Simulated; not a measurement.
# Ta: response to strain

Ta is deformed so: zz strain of +1 %. What stress and forces result, by LAPW, PAW and all-electron datasets made for the crystal?

Method: DFT PBEsol, scalar-relativistic.

## Step 1: The starting structure

The structure is cubic, space group Im-3m (No. 229). The conventional cell has a = 3.303 Å, b = 3.303 Å, c = 3.303 Å, α = 90.00°, β = 90.00°, γ = 90.00°. Ta (site symmetry m-3m) has 8 Ta at 2.86 Å as nearest neighbours.

Structure file:

```xyz
1
Lattice="-1.6513 1.6513 1.6513 1.6513 -1.6513 1.6513 1.6513 1.6513 -1.6513" Properties=species:S:1:pos:R:3 pbc="T T T"
Ta    0.0000    0.0000    0.0000
```

## Step 2: The deformed structure

Space group Im-3m before, I4/mmm after.

## Step 3: All-electron LAPW

input.yaml reads:

```yaml
crystal:
  lattice:
    - [-1.65128, 1.65128, 1.6677928]
    - [1.65128, -1.65128, 1.6677928]
    - [1.65128, 1.65128, -1.6677928]
  atoms:
    - { symbol: Ta, position: [0.0, 0.0, 0.0] }
kpoints:
  mp_grid: { grid: [15, 15, 15] }
  band_path:
    path:
      - [0.0, 0.0, 0.0]
      - [0.0, 0.0, 0.5]
      - [0.25, 0.25, 0.25]
      - [0.0, 0.5, 0.0]
      - [0.0, 0.0, 0.0]
      - [0.5, 0.5, -0.5]
      - [0.4950740124, 0.5049259876, -0.4950740124]
      - [-0.4950740124, 0.4950740124, 0.4950740124]
      - [0.0, 0.0, 0.0]
    npoints: 5
scf:
  occupations: { method: fermi_dirac, width: 0.05 }
hamiltonian:
  xc: pbesol
  pseudopotentials: { kind: all_electron, lapw: { basis_error: 0.00025 } }
output:
  forces: true
  stress: true
  eigenvalues: true
```

Started as:

```console
> dft run input.yaml --threads 1 --pin off --max-ram 3072MiB --backend cpu --events-out ev --progress --plain --runs-dir out
```

Log, cut to the lines that bear on the results:

```text
LAPW: plane waves up to 8.905 Å⁻¹, error target 2.5e-4 eV per atom; small_component_spin mean_spin; Ta in spheres of 1.435 Å, 43 of its electrons in bands, Dirac shells []
[...]
Pseudopotentials: kind: all_electron
Pseudopotential: Ta, LAPW, valence charge 43, Koelling and Harmon's equation, gaussian nucleus
Functional definition: PBEsol
[...]
Crystal: 1 atoms, lattice volume = 18.190 Å³
Basis set: ecut = 302.1251067591408 eV, 217 PW (Γ), exchange–correlation at level 2
Bands: 26, of which v1, the nominal top of the filled ones, is band 22 counted from 1 (21 counted from 0)
Symmetry: 16 space group operations
Space group: I4/mmm (ITA 139), of the structure as read, at distance tolerance 2.6e-5 Å
k-points: 288 of 3375
[...]
SCF iter   1: F=—  HF=-424443.529987 eV  |F-HF|=—  |Δ(HF+E_count)|=         —  Δρ=2.63e-2  dr2=8.27e-2  ethr=1.91e-4  ⟨swp⟩=2.9  Hψ=46286  notcnv=0
[...]
the basis was enlarged: its passes take 996.7 KiB over the memory plan, 1 of 1 planned eigensolver slots
[...]
SCF iter   8: F=-424443.371972 eV  HF=-424443.371972 eV  |F-HF|=2.33e-9  |Δ(HF+E_count)|=   2.14e-8  Δρ=6.10e-6  dr2=2.35e-9  ethr=7.93e-10  ⟨swp⟩=2.0  Hψ=22373  notcnv=0
[...]
NSCF: frozen V_eff on 41 k-points
SCF converged after 8 iterations
Free energy (F): -424443.371972 eV
[...]
E sigma→0 (E₀):  -424443.366601 eV
Entropy (-TS):   -0.010742 eV (-10.742 meV/atom)
Fermi energy:    24.369070 eV
[...]
--- Forces (eV/Å), atoms counted from 1 ---
  atom   1  Ta     0.00000000     0.00000000     0.00000000
[...]
--- Stress (GPa, compression-positive) ---
       -5.594174       0.000000       0.000000
        0.000000      -5.594174      -0.000000
        0.000000      -0.000000      -6.702561
  P = ⅓ Tr σ = -5.9636 GPa (-59.636 kbar)
--- Band table (eV; the first three rows and the last of 288) ---
  k-point 0: bands = ["-369.6195", "-369.6190", "-369.6190", "-191.4058", "-191.4046", "-191.3875", "-191.3872", "-191.3872", "-42.7157", "-8.6708", "-8.6686", "-8.6686", "5.5060", "5.5061", "5.5061", "5.5536", "5.5562", "5.5562", "5.6070", "16.4964", "25.0457", "25.0457", "25.1691", [...]
[...]
```

Wall time 49 s (1 thread of Arm Neoverse V1, shared host); peak memory 0.63 GiB.

Read from it: pressure -5.96 GPa; no gap.

## Step 4: Frozen-core PAW

input.yaml reads:

```yaml
crystal:
  lattice:
    - [-1.65128, 1.65128, 1.6677928]
    - [1.65128, -1.65128, 1.6677928]
    - [1.65128, 1.65128, -1.6677928]
  atoms:
    - { symbol: Ta, position: [0.0, 0.0, 0.0] }
kpoints:
  mp_grid: { grid: [15, 15, 15] }
scf:
  occupations: { method: fermi_dirac, width: 0.05 }
hamiltonian:
  xc: pbesol
  pseudopotentials: { kind: paw }
output:
  forces: true
  stress: true
  eigenvalues: true
  efg: { contact_densities: true }
  write_density: true
  write_potential: true
  elf: true
  volumetric_format: npy
```

Started as:

```console
> dft run input.yaml --threads 1 --pin off --max-ram 3072MiB --backend cpu --events-out ev --progress --plain --runs-dir out
```

Log, cut to the lines that bear on the results:

```text
Ta: output.efg is read without spin–orbit coupling, which moves field gradients at and beside such atoms by some per cent and up to a factor of two; PAW files take it under magnetization.noncollinear and magnetization.spin_orbit
[...]
Pseudopotentials: kind: paw
Pseudopotential: Ta, paw, valence charge 13, recommended cutoff 420 eV (normal)
[... 1 set-up line as earlier in the session ...]
[...]
Crystal: 1 atoms, lattice volume = 18.190 Å³
Basis set: ecut = 420 eV, 369 PW (Γ), exchange–correlation on 40×40×40 points (8 copies of the dense FFT grid, shifted against one another)
Bands: 11, of which v1, the nominal top of the filled ones, is band 7 counted from 1 (6 counted from 0)
[... 2 set-up lines as earlier in the session ...]
k-points: 288 of 3375
[...]
SCF converged after 6 iterations
Free energy (F): -9806.493399 eV
[...]
E sigma→0 (E₀):  -9806.488020 eV
Entropy (-TS):   -0.010757 eV (-10.757 meV/atom)
Fermi energy:    18.262840 eV
[...]
--- Forces (eV/Å), atoms counted from 1 ---
  atom   1  Ta    -0.00000000     0.00000000     0.00000000
[...]
--- Stress (GPa, compression-positive) ---
       -5.535266       0.000000       0.000000
        0.000000      -5.535266      -0.000000
        0.000000      -0.000000      -6.638778
  P = ⅓ Tr σ = -5.9031 GPa (-59.031 kbar)
--- PAW observables at the nuclei: V_zz in 10²¹ V/m², potentials from the cell's mean, atoms counted from 1 ---
  atom   1  Ta V_zz =    +0.659859   η = 0.0000   by run symmetry: allowed
            electrostatic potential = -14501.317322 V   contact ρ = 8144250.356444 e/Å³
--- Band table (eV; the first three rows and the last of 288) ---
  k-point 0: bands = ["-48.8048", "-14.7608", "-14.7586", "-14.7586", "10.3918", "18.9443", "18.9443", "19.0679", "22.1330", "22.3034", "32.7447"]
[...]
```

It took 5.5 s on 1 thread of Arm Neoverse V1, shared host; peak memory 0.39 GiB.

Read from it: pressure -5.90 GPa; no gap; Vzz Ta 0.66 (η = 0.00) (10²¹ V/m²).

The fields are shown in the conventional cell of this run's space group, carried over from its grid by interpolation.

Density in a lattice plane of the grid's cell (edges 3.30 and 3.34 Å, at 0.000 of the third edge), which holds Ta.

Ten even steps from ' ' (0.22 e/Å³) to '@' (4.42 e/Å³):
```
%%@@@@@@##++::..                  ..::++%%@@@@@@
@@@@@@%%**==::                      ::==**%%@@@@
%%%%##**==::..                      ..::==**##%%
++++==--::..                          ..::--==++
::::::....                              ....::::
..                                              
                                                
                                                
                                                
                                                
                                                
                                                
                                                
..                                              
::::::....                              ....::::
++++==--::..                          ..::--==++
%%%%##**==::..                      ..::==**##%%
@@@@@@%%**==::                      ::==**%%@@@@
%%@@@@@@%%++::..                  ..::++##@@@@@@
**%%@@@@%%++--..                  ..--++%%@@@@%%
```
Columns run along the first of these edges and rows up along the second, over one cell in 24 and 20 even steps from the bottom left corner. Atoms in the plane (fractional): Ta at (0.00, 0.00).

ELF in the same plane.

Ten even steps from '0' (0.00) to '9' (0.72):
```
125898632235553223689852
568998532345654323589986
899986422356665322468999
998764333466766433346789
665443334567776543334456
333223345677777654332233
222234566666666666543222
333455666666666666655433
445566777665556677766554
556677777665556677777665
445566777665556677766554
333455666666666666655433
222234566666666666543222
333223345677777654332233
665443334567776543334456
998764333466766433346789
899986422356665322468999
568998532345654323589986
125898632235553223689852
014798631234543213689741
```
Columns run along the first of these edges and rows up along the second, over one cell in 24 and 20 even steps from the bottom left corner. Atoms in the plane (fractional): Ta at (0.00, 0.00).

Both are smooth fields of the valence electrons: close to the nuclei they are not physical.

The highest ELF values outside the cores: 0.55 between the atoms, 1.8 Å from Ta.

## Step 5: All-electron PAW on datasets made for the crystal

Edit input.yaml of step 4 so:

```diff
@@ -13,3 +13,3 @@
   xc: pbesol
-  pseudopotentials: { kind: paw }
+  pseudopotentials: { kind: all_electron, datasets: crystal }
 output:
@@ -19,5 +19 @@
   efg: { contact_densities: true }
-  write_density: true
-  write_potential: true
-  elf: true
-  volumetric_format: npy
```

Started as:

```console
> dft run input.yaml --threads 1 --pin off --max-ram 3072MiB --backend cpu --events-out ev --progress --plain --runs-dir out
```

Log, cut to the lines that bear on the results:

```text
[...]
Ta: output.efg is read without spin–orbit coupling, which moves field gradients at and beside such atoms by some per cent and up to a factor of two; PAW files take it under magnetization.noncollinear and magnetization.spin_orbit
[...]
[... 1 set-up line as earlier in the session ...]
Pseudopotential: Ta, paw, valence charge 27, recommended cutoff 240 eV (normal), Koelling and Harmon's equation, gaussian nucleus
[... 1 set-up line as earlier in the session ...]
[...]
Crystal: 1 atoms, lattice volume = 18.190 Å³
Basis set: ecut = 240 eV, 141 PW (Γ), exchange–correlation on 30×30×30 points (8 copies of the dense FFT grid, shifted against one another)
Bands: 11, of which v1, the nominal top of the filled ones, is band 7 counted from 1 (6 counted from 0)
[... 2 set-up lines as earlier in the session ...]
k-points: 288 of 3375
[...]
Fermi energy:    24.369091 eV
[...]
  The terms above E_closure are by the made datasets' own strengths, without shells solved beside the bands.
--- Forces (eV/Å), atoms counted from 1 ---
  atom   1  Ta     0.00000000     0.00000000    -0.00000000
[...]
--- Stress (GPa, compression-positive) ---
       -5.592814       0.000000       0.000000
        0.000000      -5.592814      -0.000000
        0.000000      -0.000000      -6.700970
  P = ⅓ Tr σ = -5.9622 GPa (-59.622 kbar)
  It holds what live shells' own plane waves past their cutoff add
--- PAW observables at the nuclei: V_zz in 10²¹ V/m², potentials from the cell's mean, atoms counted from 1 ---
  atom   1  Ta V_zz =    +0.641001   η = 0.0000   by run symmetry: allowed
            electrostatic potential = -14498.503581 V   contact ρ = 8140272.262829 e/Å³
--- Band table (eV; the first three rows and the last of 288) ---
  k-point 0: bands = ["-42.7157", "-8.6707", "-8.6686", "-8.6686", "16.4965", "25.0457", "25.0457", "25.1692", "28.2341"]
[...]
```

Run time: 24 s. Hardware: 1 thread of Arm Neoverse V1, shared host; peak memory 0.66 GiB.

In short: pressure -5.96 GPa; no gap; Vzz Ta 0.64 (η = 0.00) (10²¹ V/m²).

## Step 6: Stress and forces compared

Stress (GPa, compression positive):

| method | xx | yy | zz | yz | xz | xy |
| --- | --- | --- | --- | --- | --- | --- |
| LAPW | -5.59 | -5.59 | -6.70 | 0.00 | 0.00 | 0.00 |
| PAW | -5.54 | -5.54 | -6.64 | 0.00 | 0.00 | 0.00 |
| crystal datasets | -5.59 | -5.59 | -6.70 | 0.00 | 0.00 | 0.00 |

| method | pressure (GPa) | Vzz Ta (10²¹ V/m²) | SCF cycles, all passes |
| --- | --- | --- | --- |
| LAPW | -5.96 | – | 8 |
| PAW | -5.90 | 0.66 | 6 |
| crystal datasets | -5.96 | 0.64 | 7 |

## Step 7: Results

```
                                 quantity                                              value
                                 pressure  LAPW -5.96, PAW -5.90, crystal datasets -5.96 GPa
largest shear or deviatoric stress (LAPW)                                           0.74 GPa
```

In words: The largest part of the stress beyond the pressure is 0.74 GPa in size, in the zz component. No run of the undeformed cell stands beside it, so the pressure holds what the given cell had before the change. PAW: stress within 0.06 GPa of LAPW. Crystal datasets: stress within 0.01 GPa of LAPW. Spin-orbit coupling is left out, though the cell holds Ta; in elements this heavy it can shift bands and gaps by tenths of an eV.
